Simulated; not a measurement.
# C₂H₆GaO₂ radical: a spread of methods and bases

How do the results and run time of C₂H₆GaO₂ radical respond when the settings are drawn wide?

The runs use an electronic-structure code, Gaussian basis; the settings change from run to run.

### 1 The relaxed structure

The structure was relaxed beforehand with PBE0-D4 in a triple-zeta def2 set.

SMILES `C[O][Ga][O]C`, 11 atoms, charge 0, spin multiplicity 2.

Atoms are counted from 1 here; the program's logs count them from 0.

Bond lengths: C1–O2 1.412 Å, C1–H6 1.095 Å, C1–H7 1.095 Å, C1–H8 1.095 Å, O2–Ga3 1.791 Å, Ga3–O4 1.804 Å, O4–C5 1.402 Å, C5–H9 1.095 Å, C5–H10 1.097 Å, C5–H11 1.097 Å. Angles: O2–C1–H6 109.5°, O2–C1–H7 113.3°, O2–C1–H8 109.5°, H6–C1–H7 108.2°, H6–C1–H8 108.1°, H7–C1–H8 108.2°, C1–O2–Ga3 121.7°, O2–Ga3–O4 113.9°, Ga3–O4–C5 127.1°, O4–C5–H9 108.1°, O4–C5–H10 112.5°, O4–C5–H11 112.4°, H9–C5–H10 107.7°, H9–C5–H11 107.8°, H10–C5–H11 108.1°.

### 2 wPBEh/def2-mTZVPP

Options: restricted open-shell orbitals, a grid of angular degree 23.

The input, in.yaml:

```yaml
crystal:
  periodic: [false, false, false]
  atoms:
    - {symbol: C, position_ang: [-0.898433, -0.841010, 1.979988]}
    - {symbol: O, position_ang: [0.325192, -1.406531, 1.558802]}
    - {symbol: Ga, position_ang: [1.142909, -0.869320, 0.058707]}
    - {symbol: O, position_ang: [0.261443, 0.430844, -0.828657]}
    - {symbol: C, position_ang: [0.649874, 1.053674, -2.023673]}
    - {symbol: H, position_ang: [-0.773735, -0.400123, 2.974981]}
    - {symbol: H, position_ang: [-1.269889, -0.061983, 1.305281]}
    - {symbol: H, position_ang: [-1.659762, -1.625720, 2.047588]}
    - {symbol: H, position_ang: [-0.124206, 1.778127, -2.295777]}
    - {symbol: H, position_ang: [0.750011, 0.344270, -2.853788]}
    - {symbol: H, position_ang: [1.596594, 1.597773, -1.923454]}
basis:
  gaussian: {orbitals: def2-mTZVPP, final_grid: {core_spheres: 8, valence_spheres: 7, degree: 23}}
magnetization: {spin_polarized: false, initial_magnetization: 1}
hamiltonian: {xc: {name: wPBEh}}
output: {forces: true}
```

On the command line:

```
$ dft run in.yaml --threads 2 --pin off --events-out ev --progress --plain --max-ram 31744MiB --backend cpu
```

The program printed (excerpt; [...] marks lines left out):

```text
Functional definition: wPBEh
  name "wPBEh"
  cite "Heyd, Scuseria & Ernzerhof, J. Chem. Phys. 118, 8207 (2003) doi:10.1063/1.1564060"
  cite "Krukau, Vydrov, Izmaylov & Scuseria, J. Chem. Phys. 125, 224106 (2006) doi:10.1063/1.2404663"
  cite "Heyd & Scuseria, J. Chem. Phys. 120, 7274 (2004) doi:10.1063/1.1668634"
  cite "Ernzerhof & Perdew, J. Chem. Phys. 109, 3313 (1998) doi:10.1063/1.476928"
  cite "Perdew, Burke & Ernzerhof, Phys. Rev. Lett. 77, 3865 (1996) doi:10.1103/PhysRevLett.77.3865"
  parent pbe
[...]
1402 factors; integrals over basis functions are off by at most 1.1e-3 eV
108 factors; integrals over basis functions are off by at most 3.7e-7 eV
[...]
mean field -58632.47804558 eV, -2154.7038256540 hartree, gradient 2.6e-5 eV, S^2 0.750000; 0 other end points of the search recorded, 0 dependent functions left out
[...]
reference -58632.47808744 eV, -2154.7038271923 hartree; 33, 32 occupied and 119, 120 virtual orbitals, 1402 factors
Total energy: -58632.47808744 eV, -2154.7038271923 hartree
Atom 0 at    -0.898433    -0.841010     1.979988 Å, force    -0.109791     0.040872     0.050802 eV/Å
Atom 1 at     0.325192    -1.406531     1.558802 Å, force     0.043677    -0.073023     0.054999 eV/Å
Atom 2 at     1.142909    -0.869320     0.058707 Å, force     0.118478    -0.044563    -0.054697 eV/Å
Atom 3 at     0.261443     0.430844    -0.828657 Å, force    -0.091092     0.031153     0.044982 eV/Å
Atom 4 at     0.649874     1.053674    -2.023673 Å, force     0.047062     0.044360    -0.103394 eV/Å
Atom 5 at    -0.773735    -0.400123     2.974981 Å, force     0.004034     0.002751     0.011284 eV/Å
Atom 6 at    -1.269889    -0.061983     1.305281 Å, force     0.001860     0.004789    -0.007782 eV/Å
Atom 7 at    -1.659762    -1.625720     2.047588 Å, force    -0.005755    -0.010704     0.000912 eV/Å
Atom 8 at    -0.124206     1.778127    -2.295777 Å, force    -0.007367     0.006974    -0.002605 eV/Å
Atom 9 at     0.750011     0.344270    -2.853788 Å, force    -0.004097    -0.007145    -0.000424 eV/Å
Atom 10 at     1.596594     1.597773    -1.923454 Å, force     0.002990     0.004535     0.005922 eV/Å
Dipole moment:     0.109659     0.128648    -0.275037 e Å
```

Run time: 7.5 s. Hardware: 2 threads of AMD EPYC 7R13, shared host; peak memory 0.61 GiB.

Largest force 0.138 eV/Å, dipole 1.55 D.

### 3 BLYP/aug-cc-pVDZ

Set apart from the defaults: restricted open-shell orbitals, atoms shaken by 0.08 Å, D3(BJ) with three-body dispersion.

The input, in.yaml:

```yaml
crystal:
  periodic: [false, false, false]
  atoms:
    - {symbol: C, position_ang: [-0.810393, -0.907582, 2.085098]}
    - {symbol: O, position_ang: [0.260127, -1.395224, 1.426590]}
    - {symbol: Ga, position_ang: [1.190592, -0.724358, 0.024611]}
    - {symbol: O, position_ang: [0.348630, 0.443761, -0.800937]}
    - {symbol: C, position_ang: [0.706616, 1.047037, -2.024593]}
    - {symbol: H, position_ang: [-0.771707, -0.400738, 2.931089]}
    - {symbol: H, position_ang: [-1.339729, -0.020882, 1.281082]}
    - {symbol: H, position_ang: [-1.634425, -1.566436, 2.045719]}
    - {symbol: H, position_ang: [-0.164451, 1.754340, -2.363849]}
    - {symbol: H, position_ang: [0.913719, 0.296918, -2.818127]}
    - {symbol: H, position_ang: [1.689032, 1.758838, -1.850371]}
basis:
  gaussian: {orbitals: aug-cc-pVDZ}
magnetization: {spin_polarized: false, initial_magnetization: 1}
hamiltonian: {xc: {name: BLYP}, dispersion: d3bjatm}
output: {forces: true}
```

Same command.

The program printed (excerpt; [...] marks lines left out):

```text
Functional definition: BLYP
  name "BLYP"
  cite "Becke, Phys. Rev. A 38, 3098 (1988) doi:10.1103/PhysRevA.38.3098"
  cite "Lee, Yang & Parr, Phys. Rev. B 37, 785 (1988) doi:10.1103/PhysRevB.37.785"
[...]
1628 factors; their error is unknown
[...]
mean field -58641.78549417 eV, -2155.0458680809 hartree, gradient 1.8e-5 eV, S^2 0.750000; 4 other end points of the search recorded, 0 dependent functions left out
[...]
reference -58641.78600342 eV, -2155.0458867956 hartree; 33, 32 occupied and 149, 150 virtual orbitals, 1628 factors
Total energy: -58642.18580597 eV, -2155.0605792682 hartree
Atom 0 at    -0.810393    -0.907582     2.085098 Å, force    -3.299069     2.174429    -7.081708 eV/Å
Atom 1 at     0.260127    -1.395224     1.426590 Å, force     2.242843    -1.842261     0.588506 eV/Å
Atom 2 at     1.190592    -0.724358     0.024611 Å, force     3.004305    -3.598941     2.427179 eV/Å
Atom 3 at     0.348630     0.443761    -0.800937 Å, force    -2.859392     3.529774    -2.514161 eV/Å
Atom 4 at     0.706616     1.047037    -2.024593 Å, force     0.863189     2.775737    -0.427057 eV/Å
Atom 5 at    -0.771707    -0.400738     2.931089 Å, force     1.147479     2.279699     4.745420 eV/Å
Atom 6 at    -1.339729    -0.020882     1.281082 Å, force     0.794566    -1.414344     1.958501 eV/Å
Atom 7 at    -1.634425    -1.566436     2.045719 Å, force    -1.201965    -1.653785     0.442584 eV/Å
Atom 8 at    -0.164451     1.754340    -2.363849 Å, force     1.247867    -1.068720     0.448604 eV/Å
Atom 9 at     0.913719     0.296918    -2.818127 Å, force     0.003882     0.235574     0.041328 eV/Å
Atom 10 at     1.689032     1.758838    -1.850371 Å, force    -1.943703    -1.417162    -0.629197 eV/Å
Dipole moment:     0.168199     0.178511    -0.321268 e Å
```

It took 12 s on 2 threads of AMD EPYC 7R13, shared host.

Largest force 8.109 eV/Å, dipole 1.94 D.

### 4 BLYP/cc-pVTZ-DK

This run has atoms shaken by 0.08 Å, D3(BJ) with three-body dispersion.

The input, in.yaml:

```yaml
crystal:
  periodic: [false, false, false]
  atoms:
    - {symbol: C, position_ang: [-0.878131, -0.991327, 1.937821]}
    - {symbol: O, position_ang: [0.236079, -1.490254, 1.608062]}
    - {symbol: Ga, position_ang: [1.177227, -0.735974, -0.051604]}
    - {symbol: O, position_ang: [0.262646, 0.380471, -0.775986]}
    - {symbol: C, position_ang: [0.518532, 1.016747, -1.999756]}
    - {symbol: H, position_ang: [-0.824674, -0.371077, 2.988743]}
    - {symbol: H, position_ang: [-1.266422, -0.175735, 1.281511]}
    - {symbol: H, position_ang: [-1.637403, -1.730337, 2.064141]}
    - {symbol: H, position_ang: [-0.112546, 1.747099, -2.387485]}
    - {symbol: H, position_ang: [0.758010, 0.386545, -2.866452]}
    - {symbol: H, position_ang: [1.635628, 1.616817, -1.926501]}
basis:
  gaussian: {orbitals: cc-pVTZ-DK}
magnetization: {spin_polarized: true, initial_magnetization: 1}
hamiltonian: {xc: {name: BLYP}, dispersion: d3bjatm}
output: {forces: true}
```

The command is unchanged.

The program printed (excerpt; [...] marks lines left out):

```text
Functional definition: BLYP
  name "BLYP"
  cite "Becke, Phys. Rev. A 38, 3098 (1988) doi:10.1103/PhysRevA.38.3098"
  cite "Lee, Yang & Parr, Phys. Rev. B 37, 785 (1988) doi:10.1103/PhysRevB.37.785"
[...]
1394 factors; their error is unknown
[...]
mean field -59166.59674075 eV, -2174.3323256628 hartree, gradient 1.0e-5 eV, S^2 0.752340; 4 other end points of the search recorded, 0 dependent functions left out
[...]
reference -59166.59713871 eV, -2174.3323402876 hartree; 33, 32 occupied and 214, 215 virtual orbitals, 1394 factors
Total energy: -59166.99800591 eV, -2174.3470718854 hartree
Relativity: scalar
Atom 0 at    -0.878131    -0.991327     1.937821 Å, force    -4.292709     4.689476     3.143177 eV/Å
Atom 1 at     0.236079    -1.490254     1.608062 Å, force     6.338347    -2.100255    -2.680276 eV/Å
Atom 2 at     1.177227    -0.735974    -0.051604 Å, force     3.533661    -5.589449     4.346162 eV/Å
Atom 3 at     0.262646     0.380471    -0.775986 Å, force    -4.581439     4.875663    -3.469365 eV/Å
Atom 4 at     0.518532     1.016747    -1.999756 Å, force     5.473917     0.743252    -0.463875 eV/Å
Atom 5 at    -0.824674    -0.371077     2.988743 Å, force    -0.121532    -1.033783    -1.373368 eV/Å
Atom 6 at    -1.266422    -0.175735     1.281511 Å, force    -0.277794    -0.283076    -0.049798 eV/Å
Atom 7 at    -1.637403    -1.730337     2.064141 Å, force    -1.203393    -0.794646     0.088285 eV/Å
Atom 8 at    -0.112546     1.747099    -2.387485 Å, force    -1.943127     1.306427     0.249529 eV/Å
Atom 9 at     0.758010     0.386545    -2.866452 Å, force    -0.360969    -0.746795     0.256580 eV/Å
Atom 10 at     1.635628     1.616817    -1.926501 Å, force    -2.564962    -1.066814    -0.047050 eV/Å
Dipole moment:     0.110447     0.236696    -0.535151 e Å
```

Wall time 9.5 s (2 threads of AMD EPYC 7R13, shared host).

Largest force 7.913 eV/Å, dipole 2.86 D, ⟨S²⟩ 0.752.

### 5 SPW92/def2-SVP

This run has atoms shaken by 0.03 Å, the search for lower states set to light.

The input, in.yaml:

```yaml
crystal:
  periodic: [false, false, false]
  atoms:
    - {symbol: C, position_ang: [-0.914983, -0.787285, 1.974145]}
    - {symbol: O, position_ang: [0.331155, -1.403210, 1.557426]}
    - {symbol: Ga, position_ang: [1.217234, -0.865628, 0.048275]}
    - {symbol: O, position_ang: [0.235364, 0.458317, -0.858972]}
    - {symbol: C, position_ang: [0.642298, 1.058010, -2.020205]}
    - {symbol: H, position_ang: [-0.774975, -0.433565, 2.947454]}
    - {symbol: H, position_ang: [-1.287537, -0.051623, 1.313664]}
    - {symbol: H, position_ang: [-1.631717, -1.631810, 2.041468]}
    - {symbol: H, position_ang: [-0.155736, 1.822932, -2.297135]}
    - {symbol: H, position_ang: [0.744081, 0.381405, -2.865949]}
    - {symbol: H, position_ang: [1.561746, 1.517118, -1.906121]}
basis:
  gaussian: {orbitals: def2-SVP}
magnetization: {spin_polarized: true, initial_magnetization: 1}
hamiltonian: {xc: {name: SPW92}}
scf: {lower_state_search: light}
```

Launched as before.

The program printed:

```text
Functional definition: SPW92
  name "SPW92"
  cite "Dirac, Proc. Camb. Phil. Soc. 26, 376 (1930) doi:10.1017/S0305004100016108"
  cite "Slater, Phys. Rev. 81, 385 (1951) doi:10.1103/PhysRev.81.385"
  cite "Perdew & Wang, Phys. Rev. B 45, 13244 (1992) doi:10.1103/PhysRevB.45.13244"
  exchange = slater_x
  correlation = pw_c
1305 factors; their error is unknown
mean field evaluation 1: about -58483.3038 eV, gradient 6.1e1 eV
mean field evaluation 2: about -58366.1831 eV, gradient 1.6e2 eV
mean field evaluation 4: about -58498.4744 eV, gradient 1.7e1 eV
mean field evaluation 8: about -58499.5598 eV, gradient 3.0e-1 eV
mean field evaluation 16: about -58499.5080 eV, gradient 7.6e-4 eV
mean field evaluation 32: about -58499.2763 eV, gradient 6.0e0 eV
mean field -58499.50803588 eV, -2149.8172679278 hartree, gradient 1.8e-5 eV, S^2 0.751406; 3 other end points of the search recorded, 0 dependent functions left out
reference -58499.50807124 eV, -2149.8172692272 hartree; 33, 32 occupied and 85, 86 virtual orbitals, 1305 factors
Total energy: -58499.50807124 eV, -2149.8172692272 hartree
```

It took 1.7 s on 2 threads of AMD EPYC 7R13, shared host.

⟨S²⟩ 0.751.

### 6 PBE-QIDH/6-31G

Set apart from the defaults: multiplicity 4, density fitting with cc-pVTZ-jkfit.

The input, in.yaml:

```yaml
crystal:
  periodic: [false, false, false]
  atoms:
    - {symbol: C, position_ang: [-0.898433, -0.841010, 1.979988]}
    - {symbol: O, position_ang: [0.325192, -1.406531, 1.558802]}
    - {symbol: Ga, position_ang: [1.142909, -0.869320, 0.058707]}
    - {symbol: O, position_ang: [0.261443, 0.430844, -0.828657]}
    - {symbol: C, position_ang: [0.649874, 1.053674, -2.023673]}
    - {symbol: H, position_ang: [-0.773735, -0.400123, 2.974981]}
    - {symbol: H, position_ang: [-1.269889, -0.061983, 1.305281]}
    - {symbol: H, position_ang: [-1.659762, -1.625720, 2.047588]}
    - {symbol: H, position_ang: [-0.124206, 1.778127, -2.295777]}
    - {symbol: H, position_ang: [0.750011, 0.344270, -2.853788]}
    - {symbol: H, position_ang: [1.596594, 1.597773, -1.923454]}
basis:
  gaussian: {orbitals: 6-31G, fitting: {mean_field: cc-pVTZ-jkfit}}
magnetization: {spin_polarized: true, initial_magnetization: 3}
hamiltonian: {xc: {name: PBE-QIDH}}
output: {forces: true}
```

Same command.

The program printed (excerpt; [...] marks lines left out):

```text
Functional definition: PBE-QIDH
  name "PBE-QIDH"
  cite "Brémond, Sancho-García, Pérez-Jiménez & Adamo, J. Chem. Phys. 141, 031101 (2014) doi:10.1063/1.4890314"
  cite "Perdew, Burke & Ernzerhof, Phys. Rev. Lett. 77, 3865 (1996) doi:10.1103/PhysRevLett.77.3865"
[...]
703 factors; integrals over basis functions are off by at most 2.5e-2 eV
[...]
mean field -58593.38242258 eV, -2153.2670880089 hartree, gradient 3.9e-6 eV, S^2 3.757884; 2 other end points of the search recorded, 0 dependent functions left out
13 core orbitals not correlated: weight in the atoms' cores, before any rotation towards them, 1.000 or more for the frozen orbitals, at most 0.000 for the correlated occupied ones
reference -58593.38243699 eV, -2153.2670885381 hartree; 21, 18 occupied and 43, 46 virtual orbitals, 703 factors
second order -18.12190456 eV of doubles, -0.00000000 eV of singles
[...]
Atom 1 at     0.325192    -1.406531     1.558802 Å, force    -2.553653    -1.003920     3.780309 eV/Å
Atom 2 at     1.142909    -0.869320     0.058707 Å, force     3.277790     0.745547    -4.130038 eV/Å
Atom 3 at     0.261443     0.430844    -0.828657 Å, force    -0.683279    -0.129440     0.814924 eV/Å
Atom 4 at     0.649874     1.053674    -2.023673 Å, force    -0.002699     0.497296    -0.659897 eV/Å
Atom 5 at    -0.773735    -0.400123     2.974981 Å, force     0.255519    -0.358592     0.070169 eV/Å
Atom 6 at    -1.269889    -0.061983     1.305281 Å, force     0.407035    -0.213990    -0.111152 eV/Å
Atom 7 at    -1.659762    -1.625720     2.047588 Å, force     0.338689    -0.246281     0.154303 eV/Å
Atom 8 at    -0.124206     1.778127    -2.295777 Å, force     0.088398    -0.061921     0.004875 eV/Å
Atom 9 at     0.750011     0.344270    -2.853788 Å, force     0.013969    -0.035370     0.042142 eV/Å
Atom 10 at     1.596594     1.597773    -1.923454 Å, force     0.012820    -0.043617     0.036360 eV/Å
Dipole moment:    -0.652741    -0.049464     0.691412 e Å
```

Wall time 8 s (2 threads of AMD EPYC 7R13, shared host).

Largest force 5.325 eV/Å, dipole 4.57 D, ⟨S²⟩ 3.758.

### 7 B2PLYP/def2-TZVPP

Set apart from the defaults: multiplicity 4, high accuracy.

Changes to in.yaml since step 6:

```diff
@@ -15,5 +15,6 @@
 basis:
-  gaussian: {orbitals: 6-31G, fitting: {mean_field: cc-pVTZ-jkfit}}
+  gaussian: {orbitals: def2-TZVPP}
 magnetization: {spin_polarized: true, initial_magnetization: 3}
-hamiltonian: {xc: {name: PBE-QIDH}}
+hamiltonian: {xc: {name: B2PLYP}}
+accuracy: high
 output: {forces: true}
```

The command is unchanged.

The program printed (excerpt; [...] marks lines left out):

```text
Functional definition: B2PLYP
  name "B2PLYP"
  cite "Grimme, J. Chem. Phys. 124, 034108 (2006) doi:10.1063/1.2148954"
  cite "Becke, Phys. Rev. A 38, 3098 (1988) doi:10.1103/PhysRevA.38.3098"
  cite "Lee, Yang & Parr, Phys. Rev. B 37, 785 (1988) doi:10.1103/PhysRevB.37.785"
[...]
4552 factors; integrals over basis functions are off by at most 3.8e-8 eV
[...]
mean field -58617.45733611 eV, -2154.1518247623 hartree, gradient 4.4e-8 eV, S^2 3.760477; 6 other end points of the search recorded, 0 dependent functions left out
13 core orbitals not correlated: weight in the atoms' cores, before any rotation towards them, 1.000 or more for the frozen orbitals, at most 0.000 for the correlated occupied ones
reference -58617.45736479 eV, -2154.1518258165 hartree; 21, 18 occupied and 222, 225 virtual orbitals, 4552 factors
second order -32.41217997 eV of doubles, -0.00000000 eV of singles
[...]
Atom 1 at     0.325192    -1.406531     1.558802 Å, force    -3.122775    -0.608821     3.800354 eV/Å
Atom 2 at     1.142909    -0.869320     0.058707 Å, force     3.066157     0.386230    -3.449976 eV/Å
Atom 3 at     0.261443     0.430844    -0.828657 Å, force    -0.770881     0.608791    -0.073112 eV/Å
Atom 4 at     0.649874     1.053674    -2.023673 Å, force    -0.112119     0.146059    -0.106234 eV/Å
Atom 5 at    -0.773735    -0.400123     2.974981 Å, force     0.220620    -0.346006     0.139167 eV/Å
Atom 6 at    -1.269889    -0.061983     1.305281 Å, force     0.324237    -0.205363    -0.044534 eV/Å
Atom 7 at    -1.659762    -1.625720     2.047588 Å, force     0.276282    -0.271801     0.194441 eV/Å
Atom 8 at    -0.124206     1.778127    -2.295777 Å, force     0.084113    -0.073343     0.026660 eV/Å
Atom 9 at     0.750011     0.344270    -2.853788 Å, force     0.029266    -0.035289     0.115551 eV/Å
Atom 10 at     1.596594     1.597773    -1.923454 Å, force    -0.014600    -0.105041     0.063451 eV/Å
Dipole moment:    -0.691937     0.038888     0.611588 e Å
```

It took 3.4 min on 2 threads of AMD EPYC 7R13, shared host; peak memory 2.5 GiB.

Largest force 4.956 eV/Å, dipole 4.44 D, ⟨S²⟩ 3.760.

### 8 wB97M-V/cc-pVTZ

Set apart from the defaults: multiplicity 4, high accuracy.

Changes to in.yaml since step 7:

```diff
@@ -15,6 +15,5 @@
 basis:
-  gaussian: {orbitals: def2-TZVPP}
+  gaussian: {orbitals: cc-pVTZ}
 magnetization: {spin_polarized: true, initial_magnetization: 3}
-hamiltonian: {xc: {name: B2PLYP}}
+hamiltonian: {xc: {name: wB97M-V}}
 accuracy: high
-output: {forces: true}
```

Same command.

The program printed (excerpt; [...] marks lines left out):

```text
Functional definition: wB97M-V
  name "wB97M-V"
  cite "Mardirossian & Head-Gordon, J. Chem. Phys. 144, 214110 (2016) doi:10.1063/1.4952647"
  cite "Becke, J. Chem. Phys. 107, 8554 (1997) doi:10.1063/1.475007"
  cite "Vydrov & Van Voorhis, J. Chem. Phys. 133, 244103 (2010) doi:10.1063/1.3521275"
  # Of w^i u^j: cxij and so on, Table III.
[...]
  gx(w, u) = 1 - cx + cx01*u + cx10*w
  gss(w, u) = css00 + css04*u^4 + css10*w + css20*w^2 + css43*w^4*u^3
  gos(w, u) = cos00 + cos10*w + (cos20 + cos21*u)*w^2 + (cos60 + cos61*u)*w^6
[...]
      + integral(e_c_pw_mod_opposite_spin*gos(b97_w_opposite, b97_u_opposite)) + vv10(b, c)
4467 factors; integrals over basis functions are off by at most 1.3e-8 eV
530 factors; integrals over basis functions are off by at most 2.0e-9 eV
[...]
mean field -58636.12128306 eV, -2154.8377121621 hartree, gradient 4.1e-8 eV, S^2 3.757424; 6 other end points of the search recorded, 0 dependent functions left out
reference -58636.12128793 eV, -2154.8377123411 hartree; 34, 31 occupied and 213, 216 virtual orbitals, 4467 factors
Total energy: -58636.12128793 eV, -2154.8377123411 hartree
```

It took 3.2 min on 2 threads of AMD EPYC 7R13, shared host; peak memory 3.3 GiB.

⟨S²⟩ 3.757.

[end of part 1 of 2]
